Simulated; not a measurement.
# Bistriflimide (C₂F₆NO₄S₂−): one molecule under many settings

Aim: run bistriflimide (C₂F₆NO₄S₂−) under a spread of inputs, and see what each costs and gives.

Program: an electronic-structure code, Gaussian basis. Level of theory: the settings change from run to run. These are calculated values, not measurements.

3 further runs of the same task are left out: 3 that didn't finish.

## (1) The relaxed structure

The geometry comes from an earlier relaxation with PBE-D4/def2-SVP; it is a stationary point, not always the lowest conformer.

15 atoms, charge -1, spin multiplicity 1.

Atoms are counted from 1 here; the program's logs count them from 0.

Bond lengths: O1–S2 1.479 Å, S2–O3 1.481 Å, S2–N4 1.631 Å, S2–C12 1.894 Å, N4–S5 1.631 Å, S5–O6 1.481 Å, S5–O7 1.479 Å, S5–C8 1.895 Å, C8–F9 1.343 Å, C8–F10 1.352 Å, C8–F11 1.348 Å, C12–F13 1.352 Å, C12–F14 1.343 Å, C12–F15 1.348 Å. Angles: O1–S2–O3 119.6°, O1–S2–N4 108.0°, O1–S2–C12 103.3°, O3–S2–N4 117.2°, O3–S2–C12 104.1°, N4–S2–C12 101.9°, S2–N4–S5 121.4°, N4–S5–O6 117.2°, N4–S5–O7 108.0°, N4–S5–C8 102.0°, O6–S5–O7 119.6°, O6–S5–C8 104.1°, O7–S5–C8 103.3°, S5–C8–F9 111.7°, S5–C8–F10 109.6°, S5–C8–F11 111.0°, F9–C8–F10 108.2°, F9–C8–F11 108.3° and more.

## (2) PBE0/def2-TZVPP

Options: density fitting with def2-universal-jkfit, D3(BJ) with three-body dispersion.

File in.yaml:

```yaml
crystal:
  periodic: [false, false, false]
  atoms:
    - {symbol: O, position_ang: [1.947625, 1.760110, 0.769866]}
    - {symbol: S, position_ang: [1.186133, 0.501652, 0.616593]}
    - {symbol: O, position_ang: [0.694550, -0.207031, 1.820911]}
    - {symbol: N, position_ang: [0.135355, 0.694758, -0.616044]}
    - {symbol: S, position_ang: [-1.148080, -0.294379, -0.802277]}
    - {symbol: O, position_ang: [-1.056330, -1.643938, -0.198346]}
    - {symbol: O, position_ang: [-1.640777, -0.147289, -2.189129]}
    - {symbol: C, position_ang: [-2.473913, 0.583512, 0.227851]}
    - {symbol: F, position_ang: [-2.081623, 0.755326, 1.500786]}
    - {symbol: F, position_ang: [-3.607064, -0.153975, 0.230903]}
    - {symbol: F, position_ang: [-2.767485, 1.792393, -0.290728]}
    - {symbol: C, position_ang: [2.455270, -0.688390, -0.133211]}
    - {symbol: F, position_ang: [3.381698, -1.007998, 0.798365]}
    - {symbol: F, position_ang: [1.880695, -1.824543, -0.560476]}
    - {symbol: F, position_ang: [3.093946, -0.120209, -1.175047]}
basis:
  gaussian: {orbitals: def2-TZVPP, fitting: {mean_field: def2-universal-jkfit}}
total_charge: -1
hamiltonian: {xc: {name: PBE0}, dispersion: d3bjatm}
scf: {omitted_lower_state_checks: [starts]}
```

On the command line:

```sh
> dft run in.yaml --threads 4 --pin off --events-out ev --progress --plain --max-ram 6963MiB
```

The program printed:

```text
Functional definition: PBE0
  name "PBE0"
  cite "Adamo & Barone, J. Chem. Phys. 110, 6158 (1999) doi:10.1063/1.478522"
  cite "Perdew, Burke & Ernzerhof, Phys. Rev. Lett. 77, 3865 (1996) doi:10.1103/PhysRevLett.77.3865"
  parent pbe
  parameter a = 0.25
  parameter kappa = 0.804
  parameter beta = 0.06672455060314922
  exchange = (1 - a)*pbe_x(kappa = kappa, mu = beta*pi^2/3) + a*exact_x
  correlation = pbe_c(beta = beta)
these checks for a lower state are left out or cut short: starts
1253 factors; integrals over basis functions are off by at most 1.6e0 eV
mean field evaluation 1: about -49683.3204 eV, gradient 1.1e2 eV
mean field evaluation 2: about -49614.4529 eV, gradient 2.3e2 eV
mean field evaluation 4: about -49702.1258 eV, gradient 1.8e1 eV
mean field evaluation 8: about -49702.6889 eV, gradient 7.0e-2 eV
mean field evaluation 16: about -49702.6881 eV, gradient 1.2e-4 eV
mean field -49702.68813121 eV, -1826.5400991300 hartree, gradient 4.5e-5 eV, S^2 0.000000; 0 other end points of the search recorded, 0 dependent functions left out
reference -49702.68815749 eV, -1826.5401000955 hartree; 69, 69 occupied and 418, 418 virtual orbitals, 1253 factors
Total energy: -49703.15478474 eV, -1826.5572483307 hartree
Checks for a lower state left out: starts
```

It took 19 s on 4 threads of Arm Neoverse V1, shared host; peak memory 1.7 GiB.

## (3) BCCD(T)/STO-3G

Set apart from the defaults: correlated electrons set to outside_noble_gas.

Edit in.yaml of step 2 so:

```diff
@@ -19,5 +19,6 @@
 basis:
-  gaussian: {orbitals: def2-TZVPP, fitting: {mean_field: def2-universal-jkfit}}
+  gaussian: {orbitals: STO-3G}
 total_charge: -1
-hamiltonian: {xc: {name: PBE0}, dispersion: d3bjatm}
+hamiltonian: {xc: {name: HF}}
+correlation: {method: bccd_t, electrons: outside_noble_gas}
 scf: {omitted_lower_state_checks: [starts]}
```

Same command.

The program printed, cut to the lines that bear on the results:

```text
Functional definition: HF
  name "HF"
  cite "Fock, Z. Phys. 61, 126 (1930) doi:10.1007/BF01340294"
  parent pbe
[...]
1178 factors; integrals over basis functions are off by at most 3.1e-5 eV
[...]
mean field -48917.23094865 eV, -1797.6750800727 hartree, gradient 1.0e-6 eV, S^2 0.000000; 0 other end points of the search recorded, 0 dependent functions left out
23 core orbitals not correlated: weight in the atoms' cores, before any rotation towards them, 1.000 or more for the frozen orbitals, at most 0.000 for the correlated occupied ones
reference -48917.23094865 eV, -1797.6750800727 hartree; 46, 46 occupied and 14, 14 virtual orbitals, 1178 factors
second order -12.29263046 eV of doubles, -0.00000000 eV of singles
cycle   1  -13.28400956 eV  change   -9.9e-1 eV  update   2.0e-1
[...]
cycle  11  -14.43499964 eV  change    2.8e-5 eV  update   2.3e-5
perturbative correction -1.21625036 eV, -0.0446963762 hartree
Total energy: -48932.88219864 eV, -1798.2502529013 hartree
Checks for a lower state left out: starts
```

Wall time 5.5 s (4 threads of Arm Neoverse V1, shared host).

## (4) wB97/ANO-RCC-VTZP

This run has atoms shaken by 0.15 Å, finite nuclei.

File in.yaml:

```yaml
crystal:
  periodic: [false, false, false]
  atoms:
    - {symbol: O, position_ang: [1.780055, 1.630935, 0.735743]}
    - {symbol: S, position_ang: [0.956511, 0.487031, 0.713594]}
    - {symbol: O, position_ang: [0.786919, -0.267847, 1.871207]}
    - {symbol: N, position_ang: [0.367048, 0.569923, -0.836000]}
    - {symbol: S, position_ang: [-1.086520, -0.415132, -0.766392]}
    - {symbol: O, position_ang: [-1.076949, -1.702211, -0.015126]}
    - {symbol: O, position_ang: [-1.681189, -0.631933, -1.975494]}
    - {symbol: C, position_ang: [-2.614205, 0.451343, -0.030117]}
    - {symbol: F, position_ang: [-2.026771, 0.666209, 1.352584]}
    - {symbol: F, position_ang: [-3.659026, 0.012141, 0.293485]}
    - {symbol: F, position_ang: [-2.365176, 1.811347, -0.464441]}
    - {symbol: C, position_ang: [2.416632, -0.635109, -0.199829]}
    - {symbol: F, position_ang: [3.324255, -1.356774, 0.778541]}
    - {symbol: F, position_ang: [1.933171, -1.794737, -0.500869]}
    - {symbol: F, position_ang: [3.081483, -0.075951, -1.370189]}
basis:
  gaussian: {orbitals: ANO-RCC-VTZP, nuclear_model: gaussian}
total_charge: -1
hamiltonian: {xc: {name: wB97}}
```

Same command.

The program printed, cut to the lines that bear on the results:

```text
Functional definition: wB97
  name "wB97"
  cite "Chai & Head-Gordon, J. Chem. Phys. 128, 084106 (2008) doi:10.1063/1.2834918"
  cite "Becke, J. Chem. Phys. 107, 8554 (1997) doi:10.1063/1.475007"
[...]
  # The coefficients of nought are those of the uniform gas.
[...]
      + integral(e_c_pw_opposite_spin*poly(b97_u_opposite, 1, cos1, cos2, cos3, cos4))
3449 factors; their error is unknown
916 factors; integrals over basis functions are off by at most 1.5e-5 eV
[...]
mean field -49809.25732384 eV, -1830.4564447238 hartree, gradient 7.5e-5 eV, S^2 0.000000; 0 other end points of the search recorded, 0 dependent functions left out
reference -49809.25729926 eV, -1830.4564438206 hartree; 69, 69 occupied and 389, 389 virtual orbitals, 3449 factors
Total energy: -49809.25729926 eV, -1830.4564438206 hartree
Relativity: scalar
```

Run time: 79 s. Hardware: 4 threads of Arm Neoverse V1, shared host; peak memory 3.5 GiB.

## (5) HF/def2-TZVPP

Set apart from the defaults: atoms shaken by 0.03 Å.

File in.yaml:

```yaml
crystal:
  periodic: [false, false, false]
  atoms:
    - {symbol: O, position_ang: [1.941967, 1.732667, 0.812001]}
    - {symbol: S, position_ang: [1.199741, 0.495582, 0.575787]}
    - {symbol: O, position_ang: [0.652945, -0.240970, 1.844212]}
    - {symbol: N, position_ang: [0.109230, 0.725665, -0.638708]}
    - {symbol: S, position_ang: [-1.111779, -0.288598, -0.828053]}
    - {symbol: O, position_ang: [-1.087381, -1.659456, -0.245096]}
    - {symbol: O, position_ang: [-1.587625, -0.168427, -2.211985]}
    - {symbol: C, position_ang: [-2.521051, 0.591116, 0.263281]}
    - {symbol: F, position_ang: [-2.074971, 0.769973, 1.525124]}
    - {symbol: F, position_ang: [-3.568914, -0.154416, 0.259062]}
    - {symbol: F, position_ang: [-2.728075, 1.775377, -0.270467]}
    - {symbol: C, position_ang: [2.462049, -0.679541, -0.146295]}
    - {symbol: F, position_ang: [3.370442, -1.006085, 0.782224]}
    - {symbol: F, position_ang: [1.879980, -1.854196, -0.503820]}
    - {symbol: F, position_ang: [3.094085, -0.137761, -1.131500]}
basis:
  gaussian: {orbitals: def2-TZVPP}
total_charge: -1
hamiltonian: {xc: {name: HF}}
output: {forces: true}
```

Same command.

The program printed, cut to the lines that bear on the results:

```text
Functional definition: HF
  name "HF"
  cite "Fock, Z. Phys. 61, 126 (1930) doi:10.1007/BF01340294"
  parent pbe
[...]
3280 factors; their error is unknown
[...]
mean field -49572.14367995 eV, -1821.7426790325 hartree, gradient 1.8e-5 eV, S^2 0.000000; 0 other end points of the search recorded, 0 dependent functions left out
[...]
reference -49572.14367995 eV, -1821.7426790325 hartree; 69, 69 occupied and 418, 418 virtual orbitals, 3280 factors
Total energy: -49572.14367995 eV, -1821.7426790325 hartree
Atom 0 at     1.941967     1.732667     0.812001 Å, force    -1.845879    -3.173332    -0.947554 eV/Å
Atom 1 at     1.199741     0.495582     0.575787 Å, force    -2.101558    -0.329545     4.692439 eV/Å
Atom 2 at     0.652945    -0.240970     1.844212 Å, force     2.712084     3.318939    -6.061952 eV/Å
[...]
Atom 5 at    -1.087381    -1.659456    -0.245096 Å, force     0.535489     4.603071    -2.020232 eV/Å
Atom 6 at    -1.587625    -0.168427    -2.211985 Å, force     1.319015    -0.229509     3.602243 eV/Å
Atom 7 at    -2.521051     0.591116     0.263281 Å, force     4.094104    -0.413759    -0.489129 eV/Å
Atom 8 at    -2.074971     0.769973     1.525124 Å, force    -1.218199    -0.253258    -1.921837 eV/Å
Atom 9 at    -3.568914    -0.154416     0.259062 Å, force    -0.651046     0.395804     0.206257 eV/Å
Atom 10 at    -2.728075     1.775377    -0.270467 Å, force    -0.712269    -0.607219     0.571310 eV/Å
Atom 11 at     2.462049    -0.679541    -0.146295 Å, force    -0.370198    -2.185813     1.507275 eV/Å
Atom 12 at     3.370442    -1.006085     0.782224 Å, force    -1.003535     0.625869    -0.828590 eV/Å
Atom 13 at     1.879980    -1.854196    -0.503820 Å, force     1.084404     2.418425     0.083985 eV/Å
Atom 14 at     3.094085    -0.137761    -1.131500 Å, force    -0.239096    -0.221111    -0.452751 eV/Å
Dipole moment:     0.060355     0.043820    -0.069284 e Å
```

Run time: 35 s. Hardware: 4 threads of Arm Neoverse V1, shared host; peak memory 2 GiB.

Largest force 7.424 eV/Å.

## (6) All runs side by side

| level | charge | multiplicity | geometry | functions | energy (eV) | time |
| --- | --- | --- | --- | --- | --- | --- |
| PBE0/def2-TZVPP | -1 | 1 | relaxed | 487 | -49703.155 | 19 s |
| BCCD(T)/STO-3G | -1 | 1 | relaxed | 83 | -48932.882 | 5.5 s |
| wB97/ANO-RCC-VTZP | -1 | 1 | shaken | 458 | -49809.257 | 79 s |
| HF/def2-TZVPP | -1 | 1 | shaken | 487 | -49572.144 | 35 s |

## (7) What came out

```
                                         quantity                    value
                                             runs                        4
                                         quickest    BCCD(T)/STO-3G, 5.5 s
                                          slowest  wB97/ANO-RCC-VTZP, 79 s
spread of total energies, same state and geometry                 770.3 eV
```

In words: wB97/ANO-RCC-VTZP took 14 times as long as BCCD(T)/STO-3G. The jobs differ in tasks and options as well as level. Total energies at one charge and spin differ by 770 eV between levels, so only differences within one level mean anything.
